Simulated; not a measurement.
# Sb: single points about a listed cell

A set of self-consistent runs on Sb under further strains and shifts, swapped elements, to map its energy surface near the listed cell.

Program: an electronic-structure code. Level of theory: DFT PBE, scalar-relativistic, plane waves, PAW. These are calculated values, not measurements.

## Step 1: The starting structure

Symmetry: Im-3m, No. 229, cubic system. Conventional cell: a = 3.743 Å, b = 3.743 Å, c = 3.743 Å, α = 90.00°, β = 90.00°, γ = 90.00°. Sb (site symmetry m-3m) has 8 Sb at 3.24 Å as nearest neighbours.

Coordinates:

```
CELL_PARAMETERS angstrom
-1.87134 1.87134 1.87134
1.87134 -1.87134 1.87134
1.87134 1.87134 -1.87134
ATOMIC_POSITIONS crystal
Sb 0.00000 0.00000 0.00000
```

The structure comes from the Materials Project (structure only).

## Step 2: A distortion of lower symmetry

Against the listed cell: strain xx, yy, zz, yz, xz, xy = +7.5, -1.5, +7.5, +0.0, +0.0, +0.0 %.

input.yaml

```yaml
crystal:
  lattice:
    - [-2.0107744957, 1.842353816, 2.0107744957]
    - [2.0107744957, -1.842353816, 2.0107744957]
    - [2.0107744957, 1.842353816, -2.0107744957]
  atoms:
    - { symbol: Sb, position: [0.0, 0.0, 0.0] }
basis:
  ecutwfc: 420
kpoints:
  mp_grid: { grid: [14, 14, 14] }
hamiltonian:
  xc: pbe
scf:
  occupations: { method: gaussian, width: 0.1 }
output:
  forces: true
  stress: true
  eigenvalues: true
```

Command:

```console
$ dft run input.yaml --threads 1 --pin off --max-ram 1331MiB --backend cpu --events-out ev --progress --plain --runs-dir out
```

The log of the run:

```text
Warning: RAYON_NUM_THREADS=1 ignored (pool sized by the plan → 1); use --threads N
Engine: dft, x86_64-unknown-linux-gnu
Pseudopotentials: kind: paw
Pseudopotential: Sb, paw, valence charge 15, recommended cutoff 420 eV (normal), Sb.paw
Functional definition: PBE
  parameter kappa = 0.804
  parameter beta = 0.06672455060314922
  exchange = pbe_x(kappa = kappa, mu = beta*pi^2/3)
  correlation = pbe_c(beta = beta)
Crystal: 1 atoms, lattice volume = 29.796 Å³
Basis set: ecut = 420 eV, 595 PW (Γ), exchange–correlation on 48×48×48 points (8 copies of the dense FFT grid, shifted against one another)
Bands: 12, of which v1, the nominal top of the filled ones, is band 8 counted from 1 (7 counted from 0)
Symmetry: 16 space group operations
Space group: I4/mmm (ITA 139), of the structure as read, at distance tolerance 3.1e-5 Å
k-points: 244 of 2744
Non-local potential: Sb, projectors of the file, l = 0: 2, l = 1: 2, l = 2: 2, l = 3: 2
PAW form: soft (Blöchl's): semilocal exchange-correlation on the pseudo side does not see the compensation charge
PAW one-centre angular grid: Sb, 590 points (default); XC on 64 Gauss nodes
Initial density: superposition of atomic densities (neutral atoms: chi_scale 0, normalization atom), corrected by the library's trained network
Initial wavefunctions: pseudopotential atomic-orbital guess
Functional: x = pbe(κ = 0.804, μ = 0.2195149727645171), c = pbe(β = 0.06672455060314922)
SCF iter   1: F=—  HF=-6484.210324 eV  |F-HF|=—  |Δ(HF+E_count)|=         —  Δρ=8.31e-4  dr2=1.29e-4  ethr=1.77e-3  ⟨swp⟩=5.0  Hψ=17092  notcnv=0
preconditioner: auto → Kerker (q_TF=auto, 2.433 Å⁻¹)  [metal: Δε(μ)=0.025 eV  Ē_g=11.878 eV  σ=0.100 eV  W_gap=0.14  n_scr=12 (ndim 8)  ℏωp=15.2 eV  f_vac=0.000  D(μ)=0.68/eV (n_scr^D=0)]
SCF iter   2: F=—  HF=-6484.209670 eV  |F-HF|=—  |Δ(HF+E_count)|=   6.54e-4  Δρ=5.59e-4  dr2=7.62e-5  ethr=8.61e-7  ⟨swp⟩=2.6  Hψ=6875  notcnv=0
SCF iter   3: F=—  HF=-6484.209714 eV  |F-HF|=—  |Δ(HF+E_count)|=   4.40e-5  Δρ=3.05e-4  dr2=2.57e-5  ethr=5.08e-7  ⟨swp⟩=1.1  Hψ=2933  notcnv=0
SCF iter   4: F=—  HF=-6484.209730 eV  |F-HF|=—  |Δ(HF+E_count)|=   1.64e-5  Δρ=4.13e-5  dr2=4.74e-7  ethr=1.71e-7  ⟨swp⟩=2.0  Hψ=3423  notcnv=0
iter 5 did not close the SCF: its close was put off for the readings that it lacked (scf_convergence_deferred on its scf_iter line)
SCF iter   5: F=-6484.209731 eV  HF=-6484.209731 eV  |F-HF|=1.36e-8  |Δ(HF+E_count)|=   2.79e-7  Δρ=1.04e-5  dr2=4.26e-8  ethr=3.16e-9  ⟨swp⟩=2.5  Hψ=4120  notcnv=0
SCF iter   6: F=-6484.209731 eV  HF=-6484.209731 eV  |F-HF|=1.70e-9  |Δ(HF+E_count)|=   2.29e-9  Δρ=2.26e-6  dr2=2.04e-9  ethr=2.84e-10  ⟨swp⟩=4.4  Hψ=12833  notcnv=0
SCF 1 converged in 6 iterations: F = -6484.209731 eV  dr2 = 2.04e-9
SCF converged after 6 iterations
Free energy (F): -6484.209731 eV
Harris-Foulkes:  -6484.209731 eV  (|F-HF|=1.70e-9)
Internal energy: -6484.206348 eV  (E = F + TS)
E sigma→0 (E₀):  -6484.208039 eV
Entropy (-TS):   -0.003383 eV (-3.383 meV/atom)
Fermi energy:    10.027667 eV
--- Per-component energies (eV) ---
  E_band       = -166.288897
  E_kinetic    = 205.079525
  E_local      = -1514.106000  (includes V_loc(G=0)·N_el)
  E_nonlocal   = 361.172985
  E_hartree    = 684.696459
  E_xc         = -137.791945
  E_vxc        = -95.335553  (∫ρ·V_xc dr)
  E_paw        = -4574.244497  (= ΣΔE_a)
  E_vpaw       = -492.494624  (= ΣTr[D̂ρ^β])
  E_aug_tail   = -0.000002  (compensation charges beyond the density's cutoff)
  E_ewald      = -1509.012873
  E_smearing   = -0.003383  (= −TS)
  E_closure    = 0.000000  (closes the sum)
  Σ components = -6484.209731   (vs F -6484.209731, Δ=0.00e0)
--- Forces (eV/Å), atoms counted from 1 ---
  atom   1  Sb     0.00000000     0.00000000     0.00000000
  max |Σ_I F_I| component: 2.71e-31 eV/Å
--- Stress (GPa, compression-positive) ---
       -4.809663       0.000000       0.000000
        0.000000      -3.251799       0.000000
        0.000000       0.000000      -4.809663
  P = ⅓ Tr σ = -4.2904 GPa (-42.904 kbar)
--- Band table (eV; the first three rows and the last of 244) ---
  k-point 0: bands = ["-19.1805", "-19.1767", "-19.1767", "-19.1440", "-19.1227", "-2.0622", "14.5974", "14.5974", "15.0776", "19.7791", "20.7536", "21.3937"]
  k-point 1: bands = ["-19.1798", "-19.1755", "-19.1741", "-19.1436", "-19.1235", "-1.9623", "14.0980", "14.3020", "14.7710", "19.6318", "19.9500", "20.8987"]
  k-point 2: bands = ["-19.1814", "-19.1726", "-19.1632", "-19.1425", "-19.1258", "-1.6638", "12.5793", "13.6301", "14.4031", "18.6686", "18.8354", "21.2417"]
  k-point 243: bands = ["-19.1873", "-19.1728", "-19.1097", "-19.1097", "-19.0963", "3.8853", "7.8306", "7.8306", "9.2528", "12.9434", "13.7389", "26.9806"]
```

Wall time 8.8 s (1 thread of an x86-64 CPU, shared host); peak memory 0.38 GiB.

## Step 3: Substitution of an element, cell strained: Sb → N, first probe

What differs from the listed cell: N takes all sites of Sb, and lengths are scaled by 0.706 as a first guess of the size; strain xx, yy, zz, yz, xz, xy = -3.9, -3.9, -3.9, +0.0, +0.0, +0.0 %.

input.yaml

```yaml
crystal:
  lattice:
    - [-1.2705347243, 1.2705347243, 1.2705347243]
    - [1.2705347243, -1.2705347243, 1.2705347243]
    - [1.2705347243, 1.2705347243, -1.2705347243]
  atoms:
    - { symbol: "N", position: [0.0, 0.0, 0.0] }
basis:
  ecutwfc: 420
kpoints:
  mp_grid: { grid: [10, 10, 10] }
hamiltonian:
  xc: pbe
scf:
  occupations: { method: gaussian, width: 0.1 }
output:
  forces: true
  stress: true
  eigenvalues: true
```

Command:

```console
$ dft run input.yaml --threads 1 --pin off --max-ram 1331MiB --backend cpu --events-out ev --progress --plain --runs-dir out
```

The log of the run:

```text
Warning: RAYON_NUM_THREADS=1 ignored (pool sized by the plan → 1); use --threads N
Engine: dft, x86_64-unknown-linux-gnu
Pseudopotentials: kind: paw
Pseudopotential: N, paw, valence charge 5, recommended cutoff 420 eV (normal), N.paw
Functional definition: PBE
  parameter kappa = 0.804
  parameter beta = 0.06672455060314922
  exchange = pbe_x(kappa = kappa, mu = beta*pi^2/3)
  correlation = pbe_c(beta = beta)
Crystal: 1 atoms, lattice volume = 8.204 Å³
Basis set: ecut = 420 eV, 177 PW (Γ), exchange–correlation on 30×30×30 points (8 copies of the dense FFT grid, shifted against one another)
Bands: 7, of which v1, the nominal top of the filled ones, is band 3 counted from 1 (2 counted from 0)
Symmetry: 48 space group operations
Space group: Im-3m (ITA 229), of the structure as read, at distance tolerance 2.0e-5 Å
k-points: 47 of 1000
Non-local potential: N, projectors of the file, l = 0: 2, l = 1: 2, l = 2: 1
PAW form: soft (Blöchl's): semilocal exchange-correlation on the pseudo side does not see the compensation charge
PAW one-centre angular grid: N, 110 points (default); XC on 64 Gauss nodes
Initial density: superposition of atomic densities (neutral atoms: chi_scale 0, normalization atom), corrected by the library's trained network
Initial wavefunctions: pseudopotential atomic-orbital guess
Functional: x = pbe(κ = 0.804, μ = 0.2195149727645171), c = pbe(β = 0.06672455060314922)
SCF iter   1: F=—  HF=-379.628713 eV  |F-HF|=—  |Δ(HF+E_count)|=         —  Δρ=2.62e-3  dr2=2.52e-4  ethr=1.77e-3  ⟨swp⟩=5.1  Hψ=2315  notcnv=0
preconditioner: auto → none  [insulator: Δε(μ)=0.206 eV  Ē_g=23.521 eV  σ=0.100 eV  W_gap=0.85  n_scr=0 (ndim 8)  ℏωp=29.0 eV  f_vac=0.000  D(μ)=0.24/eV (n_scr^D=0)  ε∞_Penn≈2.5]
SCF iter   2: F=—  HF=-379.628661 eV  |F-HF|=—  |Δ(HF+E_count)|=   5.22e-5  Δρ=1.26e-3  dr2=5.46e-5  ethr=5.04e-6  ⟨swp⟩=1.6  Hψ=743  notcnv=0
SCF iter   3: F=—  HF=-379.628675 eV  |F-HF|=—  |Δ(HF+E_count)|=   1.41e-5  Δρ=7.25e-4  dr2=1.43e-5  ethr=1.09e-6  ⟨swp⟩=1.6  Hψ=355  notcnv=0
SCF iter   4: F=—  HF=-379.628705 eV  |F-HF|=—  |Δ(HF+E_count)|=   2.99e-5  Δρ=2.47e-4  dr2=3.09e-6  ethr=2.86e-7  ⟨swp⟩=2.0  Hψ=422  notcnv=0
SCF iter   5: F=—  HF=-379.628704 eV  |F-HF|=—  |Δ(HF+E_count)|=   1.18e-6  Δρ=9.49e-5  dr2=4.76e-7  ethr=6.18e-8  ⟨swp⟩=1.4  Hψ=345  notcnv=0
SCF iter   6: F=-379.628703 eV  HF=-379.628703 eV  |F-HF|=3.81e-8  |Δ(HF+E_count)|=   1.81e-7  Δρ=3.29e-5  dr2=5.88e-8  ethr=2.00e-9  ⟨swp⟩=5.3  Hψ=1626  notcnv=0
SCF 1 converged in 6 iterations: F = -379.628703 eV  dr2 = 5.88e-8
SCF converged after 6 iterations
Free energy (F): -379.628703 eV
Harris-Foulkes:  -379.628703 eV  (|F-HF|=3.81e-8)
Internal energy: -379.627496 eV  (E = F + TS)
E sigma→0 (E₀):  -379.628100 eV
Entropy (-TS):   -0.001207 eV (-1.207 meV/atom)
Fermi energy:    6.661090 eV
--- Per-component energies (eV) ---
  E_band       = -1.833668
  E_kinetic    = 117.109252
  E_local      = -131.663688  (includes V_loc(G=0)·N_el)
  E_nonlocal   = 47.687962
  E_hartree    = 26.735441
  E_xc         = -56.928935
  E_vxc        = -72.163878  (∫ρ·V_xc dr)
  E_paw        = -124.784047  (= ΣΔE_a)
  E_vpaw       = -16.271811  (= ΣTr[D̂ρ^β])
  E_aug_tail   = 0.000065  (compensation charges beyond the density's cutoff)
  E_ewald      = -257.783546
  E_smearing   = -0.001207  (= −TS)
  E_closure    = 0.000000  (closes the sum)
  Σ components = -379.628703   (vs F -379.628703, Δ=0.00e0)
--- Forces (eV/Å), atoms counted from 1 ---
  atom   1  N      0.00000000     0.00000000     0.00000000
  max |Σ_I F_I| component: 2.82e-33 eV/Å
--- Stress (GPa, compression-positive) ---
      -17.670058       0.000000      -0.000000
        0.000000     -17.670058      -0.000000
        0.000000      -0.000000     -17.670058
  P = ⅓ Tr σ = -17.6701 GPa (-176.701 kbar)
--- Band table (eV; the first three rows and the last of 47) ---
  k-point 0: bands = ["-12.1343", "10.5745", "10.5745", "10.5746", "28.6447", "39.1768", "39.1768"]
  k-point 1: bands = ["-11.7790", "9.7506", "10.2820", "10.5270", "29.0197", "36.4249", "37.1430"]
  k-point 2: bands = ["-10.7320", "7.5430", "9.5675", "10.3950", "29.3659", "32.7573", "34.3209"]
  k-point 46: bands = ["-1.7337", "4.4336", "4.4336", "4.4336", "21.0986", "21.0986", "42.5808"]
```

Wall time 0.84 s (1 thread of an x86-64 CPU, shared host); peak memory 0.26 GiB.

## Step 4: One element swapped, cell strained: Sb → N

Changes to input.yaml since step 3:

```diff
@@ -10,3 +10,3 @@
 kpoints:
-  mp_grid: { grid: [10, 10, 10] }
+  mp_grid: { grid: [22, 22, 22] }
 hamiltonian:
```

Command:

```console
$ dft run input.yaml --threads 1 --pin off --max-ram 1331MiB --backend cpu --events-out ev --progress --plain --runs-dir out
```

The log of the run:

```text
Warning: RAYON_NUM_THREADS=1 ignored (pool sized by the plan → 1); use --threads N
Engine: dft, x86_64-unknown-linux-gnu
Pseudopotentials: kind: paw
Pseudopotential: N, paw, valence charge 5, recommended cutoff 420 eV (normal), N.paw
Functional definition: PBE
  parameter kappa = 0.804
  parameter beta = 0.06672455060314922
  exchange = pbe_x(kappa = kappa, mu = beta*pi^2/3)
  correlation = pbe_c(beta = beta)
Crystal: 1 atoms, lattice volume = 8.204 Å³
Basis set: ecut = 420 eV, 177 PW (Γ), exchange–correlation on 30×30×30 points (8 copies of the dense FFT grid, shifted against one another)
Bands: 7, of which v1, the nominal top of the filled ones, is band 3 counted from 1 (2 counted from 0)
Symmetry: 48 space group operations
Space group: Im-3m (ITA 229), of the structure as read, at distance tolerance 2.0e-5 Å
k-points: 328 of 10648
Non-local potential: N, projectors of the file, l = 0: 2, l = 1: 2, l = 2: 1
PAW form: soft (Blöchl's): semilocal exchange-correlation on the pseudo side does not see the compensation charge
PAW one-centre angular grid: N, 110 points (default); XC on 64 Gauss nodes
Initial density: superposition of atomic densities (neutral atoms: chi_scale 0, normalization atom), corrected by the library's trained network
Initial wavefunctions: pseudopotential atomic-orbital guess
Functional: x = pbe(κ = 0.804, μ = 0.2195149727645171), c = pbe(β = 0.06672455060314922)
SCF iter   1: F=—  HF=-379.609839 eV  |F-HF|=—  |Δ(HF+E_count)|=         —  Δρ=2.36e-3  dr2=1.88e-4  ethr=1.77e-3  ⟨swp⟩=5.1  Hψ=16140  notcnv=0
preconditioner: auto → none  [metal: Δε(μ)=0.004 eV  Ē_g=23.516 eV  σ=0.100 eV  W_gap=0.02  n_scr=0 (ndim 8)  ℏωp=29.0 eV  f_vac=0.000  D(μ)=0.85/eV (n_scr^D=12)]
SCF iter   2: F=—  HF=-379.609817 eV  |F-HF|=—  |Δ(HF+E_count)|=   2.22e-5  Δρ=1.32e-3  dr2=6.24e-5  ethr=3.77e-6  ⟨swp⟩=1.8  Hψ=5306  notcnv=0
SCF iter   3: F=—  HF=-379.609823 eV  |F-HF|=—  |Δ(HF+E_count)|=   6.10e-6  Δρ=7.98e-4  dr2=1.86e-5  ethr=1.25e-6  ⟨swp⟩=1.1  Hψ=2199  notcnv=0
SCF iter   4: F=—  HF=-379.609855 eV  |F-HF|=—  |Δ(HF+E_count)|=   3.27e-5  Δρ=3.00e-4  dr2=4.59e-6  ethr=3.72e-7  ⟨swp⟩=2.0  Hψ=2971  notcnv=0
SCF iter   5: F=—  HF=-379.609854 eV  |F-HF|=—  |Δ(HF+E_count)|=   1.63e-6  Δρ=1.31e-4  dr2=9.13e-7  ethr=9.18e-8  ⟨swp⟩=1.3  Hψ=2273  notcnv=0
SCF iter   6: F=—  HF=-379.609853 eV  |F-HF|=—  |Δ(HF+E_count)|=   3.35e-7  Δρ=4.97e-5  dr2=1.34e-7  ethr=1.83e-8  ⟨swp⟩=1.5  Hψ=2394  notcnv=0
SCF iter   7: F=-379.609853 eV  HF=-379.609853 eV  |F-HF|=1.77e-8  |Δ(HF+E_count)|=   4.39e-8  Δρ=2.25e-5  dr2=2.75e-8  ethr=2.00e-9  ⟨swp⟩=4.1  Hψ=6583  notcnv=0
SCF 1 converged in 7 iterations: F = -379.609853 eV  dr2 = 2.75e-8
SCF converged after 7 iterations
Free energy (F): -379.609853 eV
Harris-Foulkes:  -379.609853 eV  (|F-HF|=1.77e-8)
Internal energy: -379.605588 eV  (E = F + TS)
E sigma→0 (E₀):  -379.607721 eV
Entropy (-TS):   -0.004265 eV (-4.265 meV/atom)
Fermi energy:    6.790813 eV
--- Per-component energies (eV) ---
  E_band       = -1.820176
  E_kinetic    = 117.110951
  E_local      = -131.614643  (includes V_loc(G=0)·N_el)
  E_nonlocal   = 47.657650
  E_hartree    = 26.717832
  E_xc         = -56.899601
  E_vxc        = -72.126891  (∫ρ·V_xc dr)
  E_paw        = -124.794295  (= ΣΔE_a)
  E_vpaw       = -16.281296  (= ΣTr[D̂ρ^β])
  E_aug_tail   = 0.000065  (compensation charges beyond the density's cutoff)
  E_ewald      = -257.783546
  E_smearing   = -0.004265  (= −TS)
  E_closure    = -0.000000  (closes the sum)
  Σ components = -379.609853   (vs F -379.609853, Δ=0.00e0)
--- Forces (eV/Å), atoms counted from 1 ---
  atom   1  N      0.00000000    -0.00000000    -0.00000000
  max |Σ_I F_I| component: 2.05e-33 eV/Å
--- Stress (GPa, compression-positive) ---
      -18.430503      -0.000000       0.000000
        0.000000     -18.430503       0.000000
        0.000000       0.000000     -18.430503
  P = ⅓ Tr σ = -18.4305 GPa (-184.305 kbar)
--- Band table (eV; the first three rows and the last of 328) ---
  k-point 0: bands = ["-12.1355", "10.5721", "10.5721", "10.5721", "28.6437", "39.1758", "39.1758"]
  k-point 1: bands = ["-12.0618", "10.3997", "10.5107", "10.5639", "28.7297", "38.5954", "38.6157"]
  k-point 2: bands = ["-11.8418", "9.8879", "10.3285", "10.5330", "28.9609", "36.8351", "37.4086"]
  k-point 327: bands = ["-1.7358", "4.4317", "4.4317", "4.4317", "21.0989", "21.0989", "42.5794"]
```

It took 3.5 s on 1 thread of an x86-64 CPU, shared host; peak memory 0.29 GiB.

## Step 5: A change within a subgroup

What differs from the listed cell: strain xx, yy, zz, yz, xz, xy = +4.5, +4.5, +4.5, +4.0, -4.0, -4.0 %.

input.yaml

```yaml
crystal:
  lattice:
    - [-2.1049965094, 2.1049965094, 2.1049965094]
    - [1.9552892385, -1.9552892385, 1.8055819676]
    - [1.9552892385, 1.8055819676, -1.9552892385]
  atoms:
    - { symbol: Sb, position: [0.0, 0.0, 0.0] }
basis:
  ecutwfc: 420
kpoints:
  mp_grid: { grid: [15, 15, 15] }
hamiltonian:
  xc: pbe
scf:
  occupations: { method: gaussian, width: 0.1 }
output:
  forces: true
  stress: true
  eigenvalues: true
```

Command:

```console
$ dft run input.yaml --threads 1 --pin off --max-ram 1331MiB --backend cpu --events-out ev --progress --plain --runs-dir out
```

The log of the run:

```text
Warning: RAYON_NUM_THREADS=1 ignored (pool sized by the plan → 1); use --threads N
Engine: dft, x86_64-unknown-linux-gnu
Pseudopotentials: kind: paw
Pseudopotential: Sb, paw, valence charge 15, recommended cutoff 420 eV (normal), Sb.paw
Functional definition: PBE
  parameter kappa = 0.804
  parameter beta = 0.06672455060314922
  exchange = pbe_x(kappa = kappa, mu = beta*pi^2/3)
  correlation = pbe_c(beta = beta)
Crystal: 1 atoms, lattice volume = 29.773 Å³
Basis set: ecut = 420 eV, 599 PW (Γ), exchange–correlation on 50×48×48 points (8 copies of the dense FFT grid, shifted against one another)
Bands: 12, of which v1, the nominal top of the filled ones, is band 8 counted from 1 (7 counted from 0)
Symmetry: 12 space group operations
Space group: R-3m (ITA 166), of the structure as read, at distance tolerance 3.1e-5 Å
k-points: 344 of 3375
Non-local potential: Sb, projectors of the file, l = 0: 2, l = 1: 2, l = 2: 2, l = 3: 2
PAW form: soft (Blöchl's): semilocal exchange-correlation on the pseudo side does not see the compensation charge
PAW one-centre angular grid: Sb, 590 points (default); XC on 64 Gauss nodes
Initial density: superposition of atomic densities (neutral atoms: chi_scale 0, normalization atom), corrected by the library's trained network
Initial wavefunctions: pseudopotential atomic-orbital guess
Functional: x = pbe(κ = 0.804, μ = 0.2195149727645171), c = pbe(β = 0.06672455060314922)
SCF iter   1: F=—  HF=-6484.209360 eV  |F-HF|=—  |Δ(HF+E_count)|=         —  Δρ=7.50e-4  dr2=1.23e-4  ethr=1.77e-3  ⟨swp⟩=5.1  Hψ=24174  notcnv=0
preconditioner: auto → Kerker (q_TF=auto, 2.434 Å⁻¹)  [metal: Δε(μ)=0.013 eV  Ē_g=11.913 eV  σ=0.100 eV  W_gap=0.07  n_scr=12 (ndim 8)  ℏωp=15.2 eV  f_vac=0.000  D(μ)=0.76/eV (n_scr^D=0)]
SCF iter   2: F=—  HF=-6484.208704 eV  |F-HF|=—  |Δ(HF+E_count)|=   6.55e-4  Δρ=4.91e-4  dr2=6.88e-5  ethr=8.19e-7  ⟨swp⟩=2.6  Hψ=9715  notcnv=0
SCF iter   3: F=—  HF=-6484.208730 eV  |F-HF|=—  |Δ(HF+E_count)|=   2.61e-5  Δρ=2.63e-4  dr2=2.30e-5  ethr=4.59e-7  ⟨swp⟩=1.4  Hψ=4476  notcnv=0
SCF iter   4: F=—  HF=-6484.208738 eV  |F-HF|=—  |Δ(HF+E_count)|=   7.66e-6  Δρ=3.98e-5  dr2=3.38e-7  ethr=1.53e-7  ⟨swp⟩=2.0  Hψ=4864  notcnv=0
iter 5 did not close the SCF: its close was put off for the readings that it lacked (scf_convergence_deferred on its scf_iter line)
SCF iter   5: F=-6484.208738 eV  HF=-6484.208738 eV  |F-HF|=1.50e-9  |Δ(HF+E_count)|=   2.19e-7  Δρ=9.26e-6  dr2=2.14e-8  ethr=2.26e-9  ⟨swp⟩=2.0  Hψ=6583  notcnv=0
SCF iter   6: F=-6484.208738 eV  HF=-6484.208738 eV  |F-HF|=1.29e-9  |Δ(HF+E_count)|=   7.49e-9  Δρ=1.66e-6  dr2=1.14e-9  ethr=1.43e-10  ⟨swp⟩=4.2  Hψ=18064  notcnv=0
SCF 1 converged in 6 iterations: F = -6484.208738 eV  dr2 = 1.14e-9
SCF converged after 6 iterations
Free energy (F): -6484.208738 eV
Harris-Foulkes:  -6484.208738 eV  (|F-HF|=1.29e-9)
Internal energy: -6484.204934 eV  (E = F + TS)
E sigma→0 (E₀):  -6484.206836 eV
Entropy (-TS):   -0.003804 eV (-3.804 meV/atom)
Fermi energy:    10.022086 eV
--- Per-component energies (eV) ---
  E_band       = -166.200705
  E_kinetic    = 205.224604
  E_local      = -1517.501764  (includes V_loc(G=0)·N_el)
  E_nonlocal   = 361.262082
  E_hartree    = 686.437566
  E_xc         = -137.830512
  E_vxc        = -95.392773  (∫ρ·V_xc dr)
  E_paw        = -4574.344229  (= ΣΔE_a)
  E_vpaw       = -492.669574  (= ΣTr[D̂ρ^β])
  E_aug_tail   = -0.000001  (compensation charges beyond the density's cutoff)
  E_ewald      = -1507.452681
  E_smearing   = -0.003804  (= −TS)
  E_closure    = -0.000000  (closes the sum)
  Σ components = -6484.208738   (vs F -6484.208738, Δ=0.00e0)
--- Forces (eV/Å), atoms counted from 1 ---
  atom   1  Sb    -0.00000000     0.00000000    -0.00000000
  max |Σ_I F_I| component: 9.04e-32 eV/Å
--- Stress (GPa, compression-positive) ---
       -3.855971       0.212639       0.212639
        0.212639      -3.855971      -0.212639
        0.212639      -0.212639      -3.855971
  P = ⅓ Tr σ = -3.8560 GPa (-38.560 kbar)
--- Band table (eV; the first three rows and the last of 344) ---
  k-point 0: bands = ["-19.1848", "-19.1848", "-19.1420", "-19.1156", "-19.1156", "-2.0848", "13.8732", "15.0592", "15.0592", "19.9168", "19.9168", "19.9752"]
  k-point 1: bands = ["-19.1837", "-19.1801", "-19.1421", "-19.1168", "-19.1161", "-1.9929", "13.6964", "14.4709", "14.9071", "19.6868", "19.9801", "20.3460"]
  k-point 2: bands = ["-19.1808", "-19.1667", "-19.1423", "-19.1201", "-19.1174", "-1.7182", "13.0926", "13.1665", "14.6708", "18.4264", "19.8108", "20.6492"]
  k-point 343: bands = ["-19.1744", "-19.1618", "-19.1191", "-19.1171", "-19.1165", "0.0670", "7.9761", "10.0132", "10.7474", "21.5107", "21.5874", "24.1408"]
```

Run time: 12 s. Hardware: 1 thread of an x86-64 CPU, shared host; peak memory 0.41 GiB.

(Continued in part 2 of 2.)
